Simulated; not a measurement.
# HgC2S2N2: a listed cell, distorted in several ways

A set of self-consistent runs on HgC2S2N2 under moves of single atoms, random distortions, distortions that keep the symmetry, other functionals, to map its energy surface near the listed cell.

Computed with an electronic-structure code (DFT r2SCAN, scalar-relativistic, plane waves, PAW, unless a step's input says otherwise).

**1. The starting structure**

Symmetry: P1, No. 1, triclinic system. Conventional cell: a = 4.090 Å, b = 5.889 Å, c = 6.559 Å, α = 93.99°, β = 90.02°, γ = 110.30°. Hg (site symmetry 1) is surrounded by 2 S at 2.45 to 2.46 Å and 4 N at 2.78 to 2.88 Å. S (site symmetry 1) is surrounded by 1 C at 1.66 Å. S (site symmetry 1) is surrounded by 1 C at 1.65 Å. Around N (site symmetry 1) lie 1 C at 1.18 Å.

Structure file:

```cif
data_structure
_symmetry_space_group_name_H-M 'P 1'
_symmetry_Int_Tables_number 1
_cell_length_a 4.0900
_cell_length_b 5.8891
_cell_length_c 6.5588
_cell_angle_alpha 93.985
_cell_angle_beta 90.025
_cell_angle_gamma 110.299
_cell_volume 147.76
loop_
_atom_site_label
_atom_site_type_symbol
_atom_site_fract_x
_atom_site_fract_y
_atom_site_fract_z
_atom_site_occupancy
Hg1 Hg 0.01061 0.00318 0.99957 1
C1 C 0.26211 0.51902 0.22546 1
C2 C 0.74083 0.48391 0.77758 1
S1 S 0.13827 0.25292 0.32620 1
S2 S 0.88262 0.74893 0.67735 1
N1 N 0.35272 0.71107 0.15810 1
N2 N 0.63679 0.28852 0.83967 1
```

The structure comes from the Materials Project (structure only).

**2. A first look at the start**

input.yaml

```yaml
crystal:
  lattice:
    - [4.0900411509, 0.0, 0.0]
    - [-2.0430431353, 5.5233965338, 0.0]
    - [-0.0028582414, -0.4870694586, 6.5407380764]
  atoms:
    - { symbol: Hg, position: [0.010609, 0.003185, 0.999566] }
    - { symbol: C, position: [0.262111, 0.519019, 0.225461] }
    - { symbol: C, position: [0.74083, 0.483907, 0.777581] }
    - { symbol: S, position: [0.138267, 0.25292, 0.326201] }
    - { symbol: S, position: [0.882621, 0.748933, 0.67735] }
    - { symbol: "N", position: [0.352722, 0.711071, 0.158095] }
    - { symbol: "N", position: [0.636789, 0.288524, 0.83967] }
basis:
  ecutwfc: 500
kpoints:
  mp_grid: { grid: [6, 4, 4] }
hamiltonian:
  xc: r2scan
scf:
  occupations: { method: gaussian, width: 0.1 }
output:
  forces: true
  stress: true
  eigenvalues: true
```

The run is started by

```console
$ dft run input.yaml --threads 1 --pin off --max-ram 2560MiB --backend cpu --events-out ev --progress --plain --runs-dir out
```

Output (excerpt; [...] marks lines left out):

```text
Warning: RAYON_NUM_THREADS=1 ignored (pool sized by the plan → 1); use --threads N
[...]
Pseudopotentials: kind: paw
Pseudopotential: Hg, paw, valence charge 20, recommended cutoff 500 eV (meta_gga), Hg.paw
Pseudopotential: C, paw, valence charge 4, recommended cutoff 500 eV (meta_gga), C.paw
Pseudopotential: S, paw, valence charge 6, recommended cutoff 500 eV (meta_gga), S.paw
Pseudopotential: N, paw, valence charge 5, recommended cutoff 500 eV (meta_gga), N.paw
Functional definition: r2SCAN
[...]
Crystal: 7 atoms, lattice volume = 147.761 Å³
Basis set: ecut = 500 eV, 3741 PW (Γ), exchange–correlation on 120×180×192 points (64 copies of the dense FFT grid, shifted against one another)
Bands: 32, of which v1, the nominal top of the filled ones, is band 25 counted from 1 (24 counted from 0)
Symmetry: 1 space group operations
Space group: P1 (ITA 1), of the structure as read, at distance tolerance 5.3e-5 Å
k-points: 52 of 96 (time reversal used)
[...]
SCF iter   1: F=—  HF=-16910.348528 eV  |F-HF|=—  |Δ(HF+E_count)|=         —  Δρ=7.05e-3  dr2=6.31e-2  dr2_τ=7.27e-1  ethr=1.77e-3  ⟨swp⟩=6.5  Hψ=7979  notcnv=0
[...]
SCF iter   9: F=-16910.364854 eV  HF=-16910.364854 eV  |F-HF|=1.42e-9  |Δ(HF+E_count)|=   7.43e-9  Δρ=1.80e-6  dr2=6.07e-9  dr2_τ=1.19e-9  ethr=2.00e-10  ⟨swp⟩=5.1  Hψ=5711  notcnv=0
[...]
SCF converged after 9 iterations
Free energy (F): -16910.364854 eV
[...]
E sigma→0 (E₀):  -16910.364854 eV
Fermi energy:    3.499679 eV
[...]
--- Forces (eV/Å), atoms counted from 1 ---
  atom   1  Hg     0.01568211     0.01304142     0.08767023
  atom   2  C     -0.02038515     0.93315815    -0.42791420
  atom   3  C     -0.04409307    -1.30398709     0.45167794
  atom   4  S     -0.02517534    -0.03929730    -0.42300950
  atom   5  S     -0.01103504     0.18316617     0.27341061
  atom   6  N      0.02740175    -0.90943880     0.36568657
  atom   7  N      0.05760110     1.12331516    -0.32749513
[...]
--- Stress (GPa, compression-positive) ---
       -0.603731       0.005985      -0.017984
        0.005985      -3.824502       0.586143
       -0.017984       0.586144      -2.026714
  P = ⅓ Tr σ = -2.1516 GPa (-21.516 kbar)
--- Band table (eV; the first three rows and the last of 52) ---
[...]
```

Run time: 56 s. Hardware: 1 thread of Intel Xeon at 2.70GHz, shared host; peak memory 0.74 GiB.

From the probe: pressure -2.2 GPa, largest force 1.38 eV/Å, gap on this mesh 2.41 eV. The gap decides the next run's mesh: 8×6×4 points and a smearing of 0.02 eV.

**3. Reference: the cell as listed**

input.yaml, as its differences from that of step 2:

```diff
@@ -16,3 +16,3 @@
 kpoints:
-  mp_grid: { grid: [6, 4, 4] }
+  mp_grid: { grid: [8, 6, 4] }
 hamiltonian:
@@ -20,3 +20,3 @@
 scf:
-  occupations: { method: gaussian, width: 0.1 }
+  occupations: { method: gaussian, width: 0.02 }
 output:
@@ -25 +25,2 @@
   eigenvalues: true
+  populations: true
```

The run is started by

```console
$ dft run input.yaml --threads 1 --pin off --max-ram 2560MiB --backend cpu --events-out ev --progress --plain --runs-dir out
```

Output (excerpt; [...] marks lines left out):

```text
Warning: RAYON_NUM_THREADS=1 ignored (pool sized by the plan → 1); use --threads N
[...]
[... 6 set-up lines as earlier in the session ...]
[...]
Crystal: 7 atoms, lattice volume = 147.761 Å³
Basis set: ecut = 500 eV, 3741 PW (Γ), exchange–correlation on 120×180×192 points (64 copies of the dense FFT grid, shifted against one another)
Bands: 32, of which v1, the nominal top of the filled ones, is band 25 counted from 1 (24 counted from 0)
[... 1 set-up line as earlier in the session ...]
[...]
E sigma→0 (E₀):  -16910.364860 eV
Fermi energy:    3.499672 eV
[...]
--- Forces (eV/Å), atoms counted from 1 ---
  atom   1  Hg     0.01567913     0.01303862     0.08766688
  atom   2  C     -0.02040126     0.93317898    -0.42792169
  atom   3  C     -0.04407544    -1.30394898     0.45165476
  atom   4  S     -0.02520009    -0.03929417    -0.42301716
  atom   5  S     -0.01100930     0.18315422     0.27343022
  atom   6  N      0.02743745    -0.90946084     0.36568168
  atom   7  N      0.05756598     1.12331026    -0.32747801
[...]
--- Stress (GPa, compression-positive) ---
       -0.603820       0.006072      -0.018023
        0.006072      -3.824673       0.586125
       -0.018023       0.586125      -2.026721
  P = ⅓ Tr σ = -2.1517 GPa (-21.517 kbar)
--- Band table (eV; the first three rows and the last of 100) ---
[...]
--- Löwdin populations: 7 sites ---
  site symbol       q [e]
     0     Hg     18.8449
     1      C      3.9439
     2      C      3.9438
     3      S      6.0447
     4      S      6.0369
     5      N      5.3656
     6      N      5.3696
  spilling = 0.009011 (of n_electrons = 50.000000)
```

It took 1.9 min on 1 thread of Intel Xeon at 2.70GHz, shared host; peak memory 0.89 GiB.

Per atom:

| atom | Löwdin electrons |
| --- | --- |
| Hg1 | 18.84 |
| C2 | 3.94 |
| C3 | 3.94 |
| S4 | 6.04 |
| S5 | 6.04 |
| N6 | 5.37 |
| N7 | 5.37 |

The Löwdin counts miss 0.45 of the 50 electrons, which the atomic orbitals do not span, so they are no charges.

**4. A change within the space group**

What differs from the listed cell: strain xx, yy, zz, yz, xz, xy = -2.4, -4.4, +2.6, +1.2, -0.5, -1.0 %; atoms moved by 0.15 Å root mean square, at most 0.18 Å.

input.yaml

```yaml
crystal:
  lattice:
    - [3.9918392629, -0.0402051045, -0.0194685959]
    - [-2.0482846575, 5.3016101136, 0.077110323]
    - [-0.0291356355, -0.385915586, 6.705522698]
  atoms:
    - { symbol: Hg, position: [0.015497885, 0.0090106679, 0.9798510996] }
    - { symbol: C, position: [0.2574957611, 0.5067628566, 0.2266198906] }
    - { symbol: C, position: [0.7281450427, 0.459097365, 0.7688893204] }
    - { symbol: S, position: [0.1312039257, 0.2695621431, 0.3440858317] }
    - { symbol: S, position: [0.890619586, 0.7466062942, 0.6521968754] }
    - { symbol: "N", position: [0.3283995285, 0.7069522067, 0.1808233218] }
    - { symbol: "N", position: [0.6725881754, 0.3095692769, 0.8514576605] }
basis:
  ecutwfc: 500
kpoints:
  mp_grid: { grid: [8, 6, 4] }
hamiltonian:
  xc: r2scan
scf:
  occupations: { method: gaussian, width: 0.02 }
output:
  forces: true
  stress: true
  eigenvalues: true
```

The run is started by

```console
$ dft run input.yaml --threads 1 --pin off --max-ram 2560MiB --backend cpu --events-out ev --progress --plain --runs-dir out
```

Output (excerpt; [...] marks lines left out):

```text
Warning: RAYON_NUM_THREADS=1 ignored (pool sized by the plan → 1); use --threads N
[...]
[... 6 set-up lines as earlier in the session ...]
[...]
Crystal: 7 atoms, lattice volume = 141.458 Å³
Basis set: ecut = 500 eV, 3599 PW (Γ), exchange–correlation on 120×180×200 points (64 copies of the dense FFT grid, shifted against one another)
Bands: 32, of which v1, the nominal top of the filled ones, is band 25 counted from 1 (24 counted from 0)
[... 1 set-up line as earlier in the session ...]
[...]
SCF iter   8: F=-16906.541281 eV  HF=-16906.541281 eV  |F-HF|=1.83e-8  |Δ(HF+E_count)|=   5.84e-7  Δρ=5.31e-6  dr2=6.52e-8  dr2_τ=6.06e-9  ethr=2.00e-10  ⟨swp⟩=6.5  Hψ=14249  notcnv=0
[...]
SCF converged after 8 iterations
Free energy (F): -16906.541281 eV
[...]
E sigma→0 (E₀):  -16906.541281 eV
Fermi energy:    3.770641 eV
[...]
--- Forces (eV/Å), atoms counted from 1 ---
  atom   1  Hg    -0.00210664    -0.54347387     0.71149917
  atom   2  C      0.07954701     0.09409433    -0.14894969
  atom   3  C     -2.20135262    30.58470755   -18.99494965
  atom   4  S      0.26592694    -6.74198876     1.53019002
  atom   5  S     -0.27685854    -1.06249807     1.19732895
  atom   6  N     -0.31662701     6.72756731    -2.97345430
  atom   7  N      2.45149613   -29.05851007    18.67838792
[...]
--- Stress (GPa, compression-positive) ---
       -0.369314      -3.435623       2.261451
       -3.435622      40.937761     -26.007516
        2.261450     -26.007512       8.682704
  P = ⅓ Tr σ = 16.4171 GPa (164.171 kbar)
--- Band table (eV; the first three rows and the last of 100) ---
[...]
```

Wall time 77 s (1 thread of Intel Xeon at 2.70GHz, shared host); peak memory 0.88 GiB.

**5. A random distortion, cell strained**

What differs from the listed cell: strain xx, yy, zz, yz, xz, xy = -3.0, -3.3, -3.3, -0.5, +0.2, +0.2 %; atoms moved by 0.15 Å root mean square, at most 0.24 Å.

input.yaml

```yaml
crystal:
  lattice:
    - [3.9688123312, 0.0094479951, 0.0065440658]
    - [-1.9697282908, 5.337288762, -0.0308858517]
    - [0.0065665273, -0.5037843905, 6.330071604]
  atoms:
    - { symbol: Hg, position: [0.0145941886, 0.0038479267, 0.9978857615] }
    - { symbol: C, position: [0.2746608977, 0.5175894482, 0.2290416357] }
    - { symbol: C, position: [0.7684768288, 0.5272777727, 0.787485081] }
    - { symbol: S, position: [0.1539710246, 0.2371015251, 0.3429712786] }
    - { symbol: S, position: [0.8387359848, 0.7223695561, 0.6629158492] }
    - { symbol: "N", position: [0.3563372716, 0.7026534146, 0.1490333315] }
    - { symbol: "N", position: [0.6171728722, 0.2967194915, 0.8345925914] }
basis:
  ecutwfc: 500
kpoints:
  mp_grid: { grid: [8, 6, 4] }
hamiltonian:
  xc: r2scan
scf:
  occupations: { method: gaussian, width: 0.02 }
output:
  forces: true
  stress: true
  eigenvalues: true
```

The run is started by

```console
$ dft run input.yaml --threads 1 --pin off --max-ram 2560MiB --backend cpu --events-out ev --progress --plain --runs-dir out
```

Output (excerpt; [...] marks lines left out):

```text
Warning: RAYON_NUM_THREADS=1 ignored (pool sized by the plan → 1); use --threads N
[...]
[... 6 set-up lines as earlier in the session ...]
[...]
Crystal: 7 atoms, lattice volume = 134.150 Å³
Basis set: ecut = 500 eV, 3415 PW (Γ), exchange–correlation on 120×180×192 points (64 copies of the dense FFT grid, shifted against one another)
Bands: 32, of which v1, the nominal top of the filled ones, is band 25 counted from 1 (24 counted from 0)
[... 1 set-up line as earlier in the session ...]
[...]
SCF iter   9: F=-16907.178626 eV  HF=-16907.178626 eV  |F-HF|=7.78e-9  |Δ(HF+E_count)|=   8.97e-8  Δρ=2.76e-6  dr2=1.38e-8  dr2_τ=8.45e-10  ethr=2.00e-10  ⟨swp⟩=5.3  Hψ=12054  notcnv=0
[...]
SCF converged after 9 iterations
Free energy (F): -16907.178626 eV
[...]
E sigma→0 (E₀):  -16907.178626 eV
Fermi energy:    4.537426 eV
[...]
--- Forces (eV/Å), atoms counted from 1 ---
  atom   1  Hg    -0.05342912     0.77742204    -0.30303825
  atom   2  C      0.11626898    -3.20535822     1.48057640
  atom   3  C     -0.41164641   -23.97013904    11.02872415
  atom   4  S     -0.11218538     1.65390673    -0.76279266
  atom   5  S     -0.94511335    16.64766108   -10.06712656
  atom   6  N     -0.09522733     1.80387020    -0.78558750
  atom   7  N      1.50132678     6.29265381    -0.59079227
[...]
--- Stress (GPa, compression-positive) ---
       -0.433276      -3.182563       1.111732
       -3.182563      11.900056     -11.338335
        1.111732     -11.338335       9.295316
  P = ⅓ Tr σ = 6.9207 GPa (69.207 kbar)
--- Band table (eV; the first three rows and the last of 100) ---
[...]
```

Run time: 78 s. Hardware: 1 thread of Intel Xeon at 2.70GHz, shared host; peak memory 0.85 GiB.

(Continued in part 2 of 2.)
